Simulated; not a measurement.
# BaTiO3: a test of stability by relaxation and further scans, part 4 of 4

The task, for BaTiO3: disturb the structure and relax it again.

DFT PBE, scalar-relativistic, plane waves, PAW. The steps go on from the part before.

## Step 12: Changing settings: ecutwfc 350 eV

File input.yaml:

```yaml
crystal:
  lattice:
    - [4.0605409089, -0.0105301731, -0.0104820553]
    - [-0.0105301731, 4.060311976, 0.0104867992]
    - [-0.0104820553, 0.0104867992, 4.0602705028]
  atoms:
    - { symbol: Ba, position: [0.4907654096, 0.5092287777, 0.5092152443] }
    - { symbol: Ti, position: [-0.0235033056, 0.0234668615, 0.0234686153] }
    - { symbol: O, position: [0.5180332985, -0.0073330506, -0.0073342275] }
    - { symbol: O, position: [0.0073509594, 0.4819877173, -0.0073509873] }
    - { symbol: O, position: [0.0073536381, -0.0073503058, 0.4820013553] }
basis:
  ecutwfc: "350 eV"
kpoints:
  mp_grid: { grid: [6, 6, 6] }
hamiltonian:
  xc: pbe
scf:
  occupations: { method: gaussian, width: 0.05 }
output:
  forces: true
  eigenvalues: true
  stress: true
```

The run is started by

```sh
$ dft run input.yaml --threads 1 --pin off --max-ram 2560MiB --backend cpu --events-out ev --progress --plain --runs-dir out
```

Output (excerpt; [...] marks lines left out):

```text
Warning: 1 symmetry operations that the atoms keep within the bar at which the run's group was sought (crystal.symmetry.tolerance 1.0e-5, or twice it) were not taken beside the 1 unitary ones that the detection took (of a slab, those that keep its plane). If the more symmetric cell is [...]
Warning: basis.ecutwfc = 350 eV is below the records' recommended 420 eV, and the density's cutoff is lower with it unless basis.ecutrho_ratio is high enough to keep the records' density cutoff: compare with a run at a higher cutoff
Warning: RAYON_NUM_THREADS=1 ignored (pool sized by the plan → 1); use --threads N
[...]
Pseudopotentials: kind: paw
[...]
SCF converged after 6 iterations
Free energy (F): -10159.358448 eV
[...]
E sigma→0 (E₀):  -10159.358448 eV
Fermi energy:    10.944329 eV
[...]
--- Forces (eV/Å), atoms counted from 1 ---
  atom   1  Ba    -0.00091104     0.00062570     0.00096075
  atom   2  Ti    -0.01573883     0.01621571     0.01582077
  atom   3  O      0.01622923    -0.00043974    -0.00018640
  atom   4  O      0.00024169    -0.01611506    -0.00005119
  atom   5  O      0.00018217    -0.00028822    -0.01654452
[...]
--- Stress (GPa, compression-positive) ---
       -0.027384      -0.031596      -0.034125
       -0.031596      -0.026765       0.032768
       -0.034125       0.032768      -0.027214
  P = ⅓ Tr σ = -0.0271 GPa (-0.271 kbar)
--- Band table (eV; the first three rows and the last of 112) ---
[... band rows left out ...]
[...]
```

It took 14 s on 1 thread of Intel Xeon Platinum 8259CL at 2.50GHz (Skylake/Cascade Lake), shared host; peak memory 0.48 GiB.

```tsv
run	ending	energy change	pressure (GPa)	gap (eV)	force (eV/Å)	cycles	time
step 11	converged	0	0.0	2.63	0.00	-	3.8 min
variant	converged	+54.8 meV/atom	0.0	2.62	0.03	6	14 s
```

Changing the cutoff moves the energy by +54.8 meV/atom, and the largest force goes from 0.00 to 0.03 eV/Å. The lower cutoff gives the higher energy: the smaller basis describes the state less well. The log warns that the cutoff is under what these potentials recommend, so the shift is basis error. The variant is not converged in its settings.

## Step 13: Results

What follows sums up all 4 parts. Changes of volume or cell count from the first structure of part 1.

| quantity | value |
| --- | --- |
| cost of the disturbance (test of stability by relaxation, step 3) | 1729.1 meV/atom |
| end of the relaxation, from the reference (test of stability by relaxation, step 3) | -13.4 meV/atom |
| final space group (test of stability by relaxation, step 3) | R3m (tolerance 0.05 Å; reference Pm-3m) |
| volume change (test of stability by relaxation, step 3) | +3.06 % |
| cost of the disturbance (symmetry broken, then relaxed, step 9) | 989.7 meV/atom |
| end of the relaxation, from the reference (symmetry broken, then relaxed, step 9) | -13.4 meV/atom |
| final space group (symmetry broken, then relaxed, step 9) | R3m (tolerance 0.05 Å; reference Pm-3m) |
| volume change (symmetry broken, then relaxed, step 9) | +3.10 % |
| step 5, run with symmetry.detect false, xc_grid 3, xc r2scan, ecutwfc left out (against step 4) | converged; the pressure goes from 51.3 to 48.8 GPa; the gap on the mesh goes from 2.15 to 2.52 eV |
| step 7, run with eigensolver.kind davidson (against step 6) | converged, 6 SCF cycles |
| step 12, run with ecutwfc 350 eV (against step 11) | +54.8 meV/atom; the largest force goes from 0.00 to 0.03 eV/Å |

In words: Test of stability by relaxation, step 3: it ends 13.4 meV/atom below the reference in R3m: the more symmetric structure was not the lowest nearby. Symmetry broken, then relaxed, step 9: it ends 13.4 meV/atom below the reference in R3m: the more symmetric structure was not the lowest nearby. Where forces pass 15 eV/Å atoms stand far too close, the PAW spheres overlap strongly and those numbers are rough.
